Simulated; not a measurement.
# C4H13ClMoO5: single points with varied inputs

How do the results and run time of C4H13ClMoO5 respond when the settings are drawn wide?

Method: the settings change from run to run; program: unnamed code, Gaussian basis.

## (1) The molecule

An earlier PBE0-D4 in a triple-zeta def2 set relaxation fixed the geometry. Mo takes a core potential in def2 sets; no spin-orbit term is included.

SMILES `C[O][Mo]([OH])([Cl])([O]C)([O]C)[O]C`, 24 atoms, charge 0, spin multiplicity 1.

Atoms are counted from 1 here; the program's logs count them from 0.

Bond lengths: C1–O2 1.398 Å, C1–H12 1.092 Å, C1–H13 1.095 Å, C1–H14 1.096 Å, O2–Mo3 1.845 Å, Mo3–O4 1.918 Å, Mo3–Cl5 2.458 Å, Mo3–O6 1.861 Å, Mo3–O8 1.838 Å, Mo3–O10 1.869 Å, O4–H15 0.961 Å, O6–C7 1.388 Å, C7–H16 1.095 Å, C7–H17 1.097 Å, C7–H18 1.093 Å, O8–C9 1.392 Å, C9–H19 1.096 Å, C9–H20 1.093 Å and more. Angles: O2–C1–H12 108.9°, O2–C1–H13 109.5°, O2–C1–H14 109.8°, H12–C1–H13 109.7°, H12–C1–H14 109.9°, H13–C1–H14 109.0°, C1–O2–Mo3 131.1°, O2–Mo3–O4 90.2°, O2–Mo3–Cl5 171.4°, O2–Mo3–O6 91.0°, O2–Mo3–O8 102.4°, O2–Mo3–O10 97.9°, O4–Mo3–Cl5 82.1°, O4–Mo3–O6 87.8°, O4–Mo3–O8 166.7°, O4–Mo3–O10 86.5°, Cl5–Mo3–O6 85.0°, Cl5–Mo3–O8 85.6° and more.

## (2) r2SCANh/def2-TZVPP

This run has finite nuclei.

File in.yaml:

```yaml
crystal:
  periodic: [false, false, false]
  atoms:
    - {symbol: C, position_ang: [0.472839, -2.868447, 0.807966]}
    - {symbol: O, position_ang: [0.953651, -1.559764, 0.702086]}
    - {symbol: Mo, position_ang: [0.120324, -0.001300, 0.173178]}
    - {symbol: O, position_ang: [-0.464144, -0.854132, -1.442514]}
    - {symbol: Cl, position_ang: [-1.211744, 1.856575, -0.728792]}
    - {symbol: O, position_ang: [-1.476183, -0.550227, 0.957196]}
    - {symbol: C, position_ang: [-2.782666, -0.737264, 0.526925]}
    - {symbol: O, position_ang: [0.600386, 1.173220, 1.503465]}
    - {symbol: C, position_ang: [1.022903, 2.495378, 1.603367]}
    - {symbol: O, position_ang: [1.520757, 0.707015, -0.841747]}
    - {symbol: C, position_ang: [1.716081, 0.974983, -2.189060]}
    - {symbol: H, position_ang: [1.237628, -3.490251, 1.277617]}
    - {symbol: H, position_ang: [0.244532, -3.255077, -0.190717]}
    - {symbol: H, position_ang: [-0.440562, -2.880086, 1.412972]}
    - {symbol: H, position_ang: [-0.945536, -0.315316, -2.076129]}
    - {symbol: H, position_ang: [-3.244368, 0.234021, 0.320503]}
    - {symbol: H, position_ang: [-2.786004, -1.335570, -0.392914]}
    - {symbol: H, position_ang: [-3.349213, -1.256926, 1.304112]}
    - {symbol: H, position_ang: [1.821142, 2.678248, 0.875477]}
    - {symbol: H, position_ang: [1.391673, 2.671570, 2.616666]}
    - {symbol: H, position_ang: [0.183791, 3.163933, 1.390191]}
    - {symbol: H, position_ang: [1.405473, 0.116620, -2.795899]}
    - {symbol: H, position_ang: [2.776289, 1.178556, -2.362538]}
    - {symbol: H, position_ang: [1.127648, 1.853744, -2.478111]}
basis:
  gaussian: {orbitals: def2-TZVPP, nuclear_model: gaussian}
hamiltonian: {xc: {name: r2SCANh}}
output: {forces: true}
```

Command:

```bash
$ dft run in.yaml --threads 11 --pin off --events-out ev --progress --plain --max-ram 174080MiB --backend cuda --devices 0, --max-vram 75GiB
```

The log of the run, cut to the lines that bear on the results:

```text
Functional definition: r2SCANh
  name "r2SCANh"
  cite "Bursch, Neugebauer, Ehlert & Grimme, J. Chem. Phys. 156, 134105 (2022) doi:10.1063/5.0086040"
  cite "Furness, Kaplan, Ning, Perdew & Sun, J. Phys. Chem. Lett. 11, 8208 (2020) doi:10.1021/acs.jpclett.0c02405"
  cite "Furness, Kaplan, Ning, Perdew & Sun, J. Phys. Chem. Lett. 11, 9248 (2020) doi:10.1021/acs.jpclett.0c03077"
  parent r2scan
[...]
2835 factors; their error is unknown
[...]
mean field -28976.42252119 eV, -1064.8638867291 hartree, gradient 6.2e-5 eV, S^2 0.000000; 0 other end points of the search recorded, 0 dependent functions left out
[...]
reference -28976.42254265 eV, -1064.8638875178 hartree; 54, 54 occupied and 505, 505 virtual orbitals, 2835 factors
Total energy: -28976.42254265 eV, -1064.8638875178 hartree
Atom 0 at     0.472839    -2.868447     0.807966 Å, force    -0.072770    -0.211073     0.016192 eV/Å
Atom 1 at     0.953651    -1.559764     0.702086 Å, force     0.129299    -0.004887     0.049765 eV/Å
Atom 2 at     0.120324    -0.001300     0.173178 Å, force    -0.090107     0.069773    -0.104544 eV/Å
Atom 3 at    -0.464144    -0.854132    -1.442514 Å, force    -0.077847    -0.007586    -0.139528 eV/Å
Atom 4 at    -1.211744     1.856575    -0.728792 Å, force    -0.023197     0.042931    -0.013671 eV/Å
Atom 5 at    -1.476183    -0.550227     0.957196 Å, force    -0.001033    -0.043104     0.112409 eV/Å
[...]
Atom 8 at     1.022903     2.495378     1.603367 Å, force     0.061347     0.207065     0.023664 eV/Å
Atom 9 at     1.520757     0.707015    -0.841747 Å, force     0.114119     0.016626     0.050853 eV/Å
Atom 10 at     1.716081     0.974983    -2.189060 Å, force     0.035271     0.048862    -0.206498 eV/Å
Atom 11 at     1.237628    -3.490251     1.277617 Å, force    -0.059123     0.047128    -0.037343 eV/Å
Atom 12 at     0.244532    -3.255077    -0.190717 Å, force     0.016100     0.029396     0.071234 eV/Å
Atom 13 at    -0.440562    -2.880086     1.412972 Å, force     0.061499     0.003796    -0.042954 eV/Å
Atom 14 at    -0.945536    -0.315316    -2.076129 Å, force     0.057658    -0.061804     0.067622 eV/Å
Atom 15 at    -3.244368     0.234021     0.320503 Å, force     0.030938    -0.072845     0.017436 eV/Å
Atom 16 at    -2.786004    -1.335570    -0.392914 Å, force     0.000539     0.041399     0.056977 eV/Å
Atom 17 at    -3.349213    -1.256926     1.304112 Å, force     0.040585     0.036622    -0.056514 eV/Å
Atom 18 at     1.821142     2.678248     0.875477 Å, force    -0.055241    -0.011918     0.046380 eV/Å
Atom 19 at     1.391673     2.671570     2.616666 Å, force    -0.027275    -0.013025    -0.076236 eV/Å
Atom 20 at     0.183791     3.163933     1.390191 Å, force     0.064898    -0.048802     0.021524 eV/Å
Atom 21 at     1.405473     0.116620    -2.795899 Å, force     0.017329     0.058035     0.038869 eV/Å
Atom 22 at     2.776289     1.178556    -2.362538 Å, force    -0.076237    -0.012763     0.010933 eV/Å
Atom 23 at     1.127648     1.853744    -2.478111 Å, force     0.042059    -0.060942     0.016388 eV/Å
Dipole moment:     0.150359    -0.324842     0.062961 e Å
```

Wall time 3.2 s (1 × H100 with 11 threads of AMD EPYC 7R13, shared host).

Largest force 0.224 eV/Å, dipole 1.75 D.

## (3) LC-wPBE/def2-TZVP

Options: charge -1, multiplicity 2, finite nuclei, high accuracy.

in.yaml, as its differences from that of step 2:

```diff
@@ -28,4 +28,6 @@
 basis:
-  gaussian: {orbitals: def2-TZVPP, nuclear_model: gaussian}
-hamiltonian: {xc: {name: r2SCANh}}
-output: {forces: true}
+  gaussian: {orbitals: def2-TZVP, nuclear_model: gaussian}
+total_charge: -1
+magnetization: {spin_polarized: true, initial_magnetization: 1}
+hamiltonian: {xc: {name: LC-wPBE}}
+accuracy: high
```

The command is unchanged.

The log of the run, cut to the lines that bear on the results:

```text
Functional definition: LC-wPBE
  name "LC-wPBE"
  cite "Vydrov & Scuseria, J. Chem. Phys. 125, 234109 (2006) doi:10.1063/1.2409292"
  cite "Heyd & Scuseria, J. Chem. Phys. 120, 7274 (2004) doi:10.1063/1.1668634"
  cite "Ernzerhof & Perdew, J. Chem. Phys. 109, 3313 (1998) doi:10.1063/1.476928"
  cite "Perdew, Burke & Ernzerhof, Phys. Rev. Lett. 77, 3865 (1996) doi:10.1103/PhysRevLett.77.3865"
  parent pbe
[...]
8353 factors; integrals over basis functions are off by at most 8.7e-7 eV
1409 factors; integrals over basis functions are off by at most 1.6e-8 eV
[...]
mean field -28974.01395330 eV, -1064.7753734919 hartree, gradient 8.9e-8 eV, S^2 0.752783; 4 other end points of the search recorded, 0 dependent functions left out
reference -28974.01395330 eV, -1064.7753734919 hartree; 55, 54 occupied and 379, 380 virtual orbitals, 8353 factors
Total energy: -28974.01395330 eV, -1064.7753734919 hartree
```

Wall time 13 s (1 × H100 with 11 threads of AMD EPYC 7R13, shared host); peak host memory 2.2 GiB.

⟨S²⟩ 0.753.

## (4) RPBE/def2-TZVPD

Options: the search for lower states set to light.

in.yaml, as its differences from that of step 3:

```diff
@@ -28,6 +28,5 @@
 basis:
-  gaussian: {orbitals: def2-TZVP, nuclear_model: gaussian}
-total_charge: -1
-magnetization: {spin_polarized: true, initial_magnetization: 1}
-hamiltonian: {xc: {name: LC-wPBE}}
-accuracy: high
+  gaussian: {orbitals: def2-TZVPD}
+hamiltonian: {xc: {name: RPBE}}
+scf: {lower_state_search: light}
+output: {forces: true}
```

The command is unchanged.

The log of the run, cut to the lines that bear on the results:

```text
Functional definition: RPBE
  name "RPBE"
  cite "Hammer, Hansen & Nørskov, Phys. Rev. B 59, 7413 (1999) doi:10.1103/PhysRevB.59.7413"
  cite "Perdew, Burke & Ernzerhof, Phys. Rev. Lett. 77, 3865 (1996) doi:10.1103/PhysRevLett.77.3865"
[...]
2867 factors; their error is unknown
[...]
mean field -28984.97707557 eV, -1065.1782608041 hartree, gradient 2.2e-5 eV, S^2 0.000000; 0 other end points of the search recorded, 0 dependent functions left out
[...]
reference -28984.97715852 eV, -1065.1782638524 hartree; 54, 54 occupied and 497, 497 virtual orbitals, 2867 factors
Total energy: -28984.97715852 eV, -1065.1782638524 hartree
Atom 0 at     0.472839    -2.868447     0.807966 Å, force    -0.072505    -0.393252     0.070105 eV/Å
Atom 1 at     0.953651    -1.559764     0.702086 Å, force     0.805690    -0.364489     0.297582 eV/Å
[...]
Atom 14 at    -0.945536    -0.315316    -2.076129 Å, force    -0.278653     0.285288    -0.385736 eV/Å
Atom 15 at    -3.244368     0.234021     0.320503 Å, force    -0.176025     0.232289    -0.054347 eV/Å
Atom 16 at    -2.786004    -1.335570    -0.392914 Å, force    -0.068014    -0.167196    -0.244164 eV/Å
Atom 17 at    -3.349213    -1.256926     1.304112 Å, force    -0.196187    -0.150573     0.207040 eV/Å
Atom 18 at     1.821142     2.678248     0.875477 Å, force     0.231083     0.108785    -0.166068 eV/Å
Atom 19 at     1.391673     2.671570     2.616666 Å, force     0.111940     0.085199     0.288522 eV/Å
Atom 20 at     0.183791     3.163933     1.390191 Å, force    -0.191868     0.226249    -0.028710 eV/Å
Atom 21 at     1.405473     0.116620    -2.795899 Å, force    -0.057255    -0.208737    -0.220271 eV/Å
Atom 22 at     2.776289     1.178556    -2.362538 Å, force     0.305489     0.066282    -0.084524 eV/Å
Atom 23 at     1.127648     1.853744    -2.478111 Å, force    -0.123464     0.237629    -0.132908 eV/Å
Dipole moment:     0.169377    -0.329206     0.089380 e Å
```

Wall time 2.9 s (1 × H100 with 11 threads of AMD EPYC 7R13, shared host).

Largest force 0.933 eV/Å, dipole 1.83 D.

## (5) wB97X/def2-TZVPD

This run has a grid of angular degree 11.

in.yaml, as its differences from that of step 4:

```diff
@@ -28,5 +28,3 @@
 basis:
-  gaussian: {orbitals: def2-TZVPD}
-hamiltonian: {xc: {name: RPBE}}
-scf: {lower_state_search: light}
-output: {forces: true}
+  gaussian: {orbitals: def2-TZVPD, final_grid: {core_spheres: 5, valence_spheres: 4, degree: 11}}
+hamiltonian: {xc: {name: wB97X}}
```

The command is unchanged.

The log of the run, cut to the lines that bear on the results:

```text
Functional definition: wB97X
  name "wB97X"
  cite "Chai & Head-Gordon, J. Chem. Phys. 128, 084106 (2008) doi:10.1063/1.2834918"
  cite "Becke, J. Chem. Phys. 107, 8554 (1997) doi:10.1063/1.475007"
[...]
  # The coefficients of nought are those of the uniform gas.
[...]
      + exact_x_lr(omega)
[...]
      + integral(e_c_pw_opposite_spin*poly(b97_u_opposite, 1, cos1, cos2, cos3, cos4))
2908 factors; their error is unknown
1007 factors; integrals over basis functions are off by at most 1.8e-5 eV
[...]
mean field -28980.20670983 eV, -1065.0029530966 hartree, gradient 8.6e-5 eV, S^2 0.000000; 0 other end points of the search recorded, 0 dependent functions left out
reference -28980.20666294 eV, -1065.0029513736 hartree; 54, 54 occupied and 497, 497 virtual orbitals, 2908 factors
Total energy: -28980.20666294 eV, -1065.0029513736 hartree
```

Wall time 3 s (1 × H100 with 11 threads of AMD EPYC 7R13, shared host).

## (6) wB97X-V/def2-TZVP

This run has a grid of angular degree 11, relativity set to none, high accuracy.

in.yaml, as its differences from that of step 5:

```diff
@@ -28,3 +28,5 @@
 basis:
-  gaussian: {orbitals: def2-TZVPD, final_grid: {core_spheres: 5, valence_spheres: 4, degree: 11}}
-hamiltonian: {xc: {name: wB97X}}
+  gaussian: {orbitals: def2-TZVP, final_grid: {core_spheres: 5, valence_spheres: 4, degree: 11}}
+hamiltonian: {xc: {name: wB97X-V}, pseudopotentials: {relativity: none}}
+accuracy: high
+output: {forces: true}
```

Same command.

The log of the run, cut to the lines that bear on the results:

```text
Functional definition: wB97X-V
  name "wB97X-V"
  cite "Mardirossian & Head-Gordon, Phys. Chem. Chem. Phys. 16, 9904 (2014) doi:10.1039/C3CP54374A"
  cite "Becke, J. Chem. Phys. 107, 8554 (1997) doi:10.1063/1.475007"
  cite "Vydrov & Van Voorhis, J. Chem. Phys. 133, 244103 (2010) doi:10.1063/1.3521275"
[...]
      + integral(e_c_pw_opposite_spin*poly(b97_u_opposite, cos0, cos1)) + vv10(b, c)
8351 factors; integrals over basis functions are off by at most 8.7e-7 eV
882 factors; integrals over basis functions are off by at most 2.1e-9 eV
[...]
mean field -28976.36206018 eV, -1064.8616648279 hartree, gradient 1.8e-8 eV, S^2 0.000000; 0 other end points of the search recorded, 0 dependent functions left out
[...]
reference -28976.36205963 eV, -1064.8616648077 hartree; 54, 54 occupied and 380, 380 virtual orbitals, 8351 factors
Total energy: -28976.36205963 eV, -1064.8616648077 hartree
[...]
Atom 14 at    -0.945536    -0.315316    -2.076129 Å, force    -0.047094     0.094659    -0.141571 eV/Å
Atom 15 at    -3.244368     0.234021     0.320503 Å, force    -0.044190     0.033142     0.027869 eV/Å
Atom 16 at    -2.786004    -1.335570    -0.392914 Å, force     0.026143     0.001688    -0.056152 eV/Å
Atom 17 at    -3.349213    -1.256926     1.304112 Å, force    -0.044296    -0.012120     0.024088 eV/Å
Atom 18 at     1.821142     2.678248     0.875477 Å, force     0.012652    -0.004787    -0.038838 eV/Å
Atom 19 at     1.391673     2.671570     2.616666 Å, force     0.029000    -0.040566     0.024379 eV/Å
Atom 20 at     0.183791     3.163933     1.390191 Å, force    -0.041482     0.037273     0.016224 eV/Å
Atom 21 at     1.405473     0.116620    -2.795899 Å, force    -0.012016    -0.024801    -0.043462 eV/Å
Atom 22 at     2.776289     1.178556    -2.362538 Å, force     0.017268    -0.017690     0.015169 eV/Å
Atom 23 at     1.127648     1.853744    -2.478111 Å, force    -0.013776     0.053794     0.012826 eV/Å
Dipole moment:     0.146382    -0.324928     0.058149 e Å
```

Wall time 9 s (1 × H100 with 11 threads of AMD EPYC 7R13, shared host); peak host memory 2 GiB.

Largest force 0.741 eV/Å, dipole 1.73 D.

## (7) PBE/ANO-RCC-VTZP

Options: a grid of angular degree 47, a point charge of -1.00 e beside it, D4 dispersion.

in.yaml, as its differences from that of step 6:

```diff
@@ -28,5 +28,4 @@
 basis:
-  gaussian: {orbitals: def2-TZVP, final_grid: {core_spheres: 5, valence_spheres: 4, degree: 11}}
-hamiltonian: {xc: {name: wB97X-V}, pseudopotentials: {relativity: none}}
-accuracy: high
+  gaussian: {orbitals: ANO-RCC-VTZP, final_grid: {core_spheres: 20, valence_spheres: 16, degree: 47}, point_charges: [{charge: -1.00, position_ang: [7.073, 0.104, 0.619]}]}
+hamiltonian: {xc: {name: PBE}, dispersion: d4}
 output: {forces: true}
```

Launched as before.

The log of the run, cut to the lines that bear on the results:

```text
Functional definition: PBE
  name "PBE"
  cite "Perdew, Burke & Ernzerhof, Phys. Rev. Lett. 77, 3865 (1996) doi:10.1103/PhysRevLett.77.3865"
  parent pbe
[...]
3611 factors; their error is unknown
[...]
mean field -137308.85743233 eV, -5046.0074393519 hartree, gradient 5.1e-5 eV, S^2 0.000000; 0 other end points of the search recorded, 0 dependent functions left out
[...]
reference -137308.85755228 eV, -5046.0074437600 hartree; 68, 68 occupied and 486, 486 virtual orbitals, 3611 factors
Total energy: -137309.61518997 eV, -5046.0352864314 hartree
Relativity: scalar
Atom 0 at     0.472839    -2.868447     0.807966 Å, force     0.040814    -0.098669     0.043533 eV/Å
Atom 1 at     0.953651    -1.559764     0.702086 Å, force     0.373349    -0.322167     0.181902 eV/Å
Atom 2 at     0.120324    -0.001300     0.173178 Å, force     0.526905     0.360380    -0.224518 eV/Å
[...]
Atom 14 at    -0.945536    -0.315316    -2.076129 Å, force    -0.194661     0.265983    -0.293364 eV/Å
Atom 15 at    -3.244368     0.234021     0.320503 Å, force    -0.128974     0.211318    -0.068533 eV/Å
Atom 16 at    -2.786004    -1.335570    -0.392914 Å, force    -0.033378    -0.129929    -0.221217 eV/Å
Atom 17 at    -3.349213    -1.256926     1.304112 Å, force    -0.155916    -0.124833     0.161724 eV/Å
Atom 18 at     1.821142     2.678248     0.875477 Å, force     0.191066     0.034615    -0.119197 eV/Å
Atom 19 at     1.391673     2.671570     2.616666 Å, force     0.104174     0.042558     0.190532 eV/Å
Atom 20 at     0.183791     3.163933     1.390191 Å, force    -0.196168     0.158551    -0.046454 eV/Å
Atom 21 at     1.405473     0.116620    -2.795899 Å, force    -0.075050    -0.197501    -0.138885 eV/Å
Atom 22 at     2.776289     1.178556    -2.362538 Å, force     0.215675     0.019931    -0.005641 eV/Å
Atom 23 at     1.127648     1.853744    -2.478111 Å, force    -0.140207     0.201132    -0.065628 eV/Å
Dipole moment:     0.527734    -0.295188     0.086982 e Å
```

Run time: 10 s. Hardware: 1 × H100 with 11 threads of AMD EPYC 7R13, shared host.

Largest force 0.852 eV/Å, dipole 2.93 D.

## (8) B2GP-PLYP/def2-TZVPP

This run has multiplicity 3, atoms shaken by 0.08 Å, relativity set to none.

File in.yaml:

```yaml
crystal:
  periodic: [false, false, false]
  atoms:
    - {symbol: C, position_ang: [0.579818, -2.645250, 1.045533]}
    - {symbol: O, position_ang: [1.018503, -1.630281, 0.728142]}
    - {symbol: Mo, position_ang: [0.015073, 0.116221, 0.067873]}
    - {symbol: O, position_ang: [-0.399476, -0.817681, -1.636814]}
    - {symbol: Cl, position_ang: [-1.234242, 1.947663, -0.754689]}
    - {symbol: O, position_ang: [-1.364012, -0.557250, 0.954023]}
    - {symbol: C, position_ang: [-2.667462, -0.692479, 0.452600]}
    - {symbol: O, position_ang: [0.664029, 1.293314, 1.401084]}
    - {symbol: C, position_ang: [1.014983, 2.490919, 1.578070]}
    - {symbol: O, position_ang: [1.500443, 0.742201, -0.976960]}
    - {symbol: C, position_ang: [1.803472, 0.944609, -2.148445]}
    - {symbol: H, position_ang: [1.225546, -3.515997, 1.310640]}
    - {symbol: H, position_ang: [0.220070, -3.221494, -0.266801]}
    - {symbol: H, position_ang: [-0.389882, -2.813784, 1.420954]}
    - {symbol: H, position_ang: [-0.924412, -0.291146, -2.153578]}
    - {symbol: H, position_ang: [-3.208294, 0.159240, 0.520010]}
    - {symbol: H, position_ang: [-2.752473, -1.401911, -0.403065]}
    - {symbol: H, position_ang: [-3.289680, -1.230014, 1.348917]}
    - {symbol: H, position_ang: [1.824205, 2.686031, 0.975650]}
    - {symbol: H, position_ang: [1.293646, 2.677675, 2.626383]}
    - {symbol: H, position_ang: [0.172255, 3.199435, 1.487445]}
    - {symbol: H, position_ang: [1.489269, 0.058313, -2.860721]}
    - {symbol: H, position_ang: [2.788898, 1.173600, -2.259210]}
    - {symbol: H, position_ang: [1.073935, 1.889875, -2.422767]}
basis:
  gaussian: {orbitals: def2-TZVPP}
magnetization: {spin_polarized: true, initial_magnetization: 2}
hamiltonian: {xc: {name: B2GP-PLYP}, pseudopotentials: {relativity: none}}
output: {forces: true}
```

The command is unchanged.

The log of the run, cut to the lines that bear on the results:

```text
Functional definition: B2GP-PLYP
  name "B2GP-PLYP"
  cite "Karton, Tarnopolsky, Lamère, Schatz & Martin, J. Phys. Chem. A 112, 12868 (2008) doi:10.1021/jp801805p"
  cite "Becke, Phys. Rev. A 38, 3098 (1988) doi:10.1103/PhysRevA.38.3098"
  cite "Lee, Yang & Parr, Phys. Rev. B 37, 785 (1988) doi:10.1103/PhysRevB.37.785"
[...]
3412 factors; integrals over basis functions are off by at most 1.0e-3 eV
[...]
mean field -28926.74558045 eV, -1063.0382928290 hartree, gradient 9.3e-6 eV, S^2 2.048059; 7 other end points of the search recorded, 0 dependent functions left out
14 core orbitals not correlated: weight in the atoms' cores, before any rotation towards them, 1.000 or more for the frozen orbitals, at most 0.000 for the correlated occupied ones
reference -28926.74578370 eV, -1063.0383002983 hartree; 41, 39 occupied and 504, 506 virtual orbitals, 3412 factors
[...]
Atom 14 at    -0.924412    -0.291146    -2.153578 Å, force    -1.986042     1.937836    -2.121678 eV/Å
Atom 15 at    -3.208294     0.159240     0.520010 Å, force    -1.006516     3.164109    -1.180935 eV/Å
Atom 16 at    -2.752473    -1.401911    -0.403065 Å, force     0.238850     1.276563     0.327866 eV/Å
Atom 17 at    -3.289680    -1.230014     1.348917 Å, force     1.417024     0.475606    -1.930390 eV/Å
Atom 18 at     1.824205     2.686031     0.975650 Å, force     1.947177     1.386142    -1.574232 eV/Å
Atom 19 at     1.293646     2.677675     2.626383 Å, force     0.450429    -0.127418     0.047322 eV/Å
Atom 20 at     0.172255     3.199435     1.487445 Å, force     0.283180     0.125582    -0.743445 eV/Å
Atom 21 at     1.489269     0.058313    -2.860721 Å, force     0.589096     1.540049     0.896502 eV/Å
Atom 22 at     2.788898     1.173600    -2.259210 Å, force     2.886194     0.903929    -0.856355 eV/Å
Atom 23 at     1.073935     1.889875    -2.422767 Å, force     1.845290    -1.609501    -0.506928 eV/Å
Dipole moment:     0.002960    -1.152138     0.454253 e Å
```

Run time: 18 s. Hardware: 1 × H100 with 11 threads of AMD EPYC 7R13, shared host; peak host memory 6.1 GiB.

Largest force 9.906 eV/Å, dipole 5.95 D, ⟨S²⟩ 2.048.

[end of part 1 of 2]
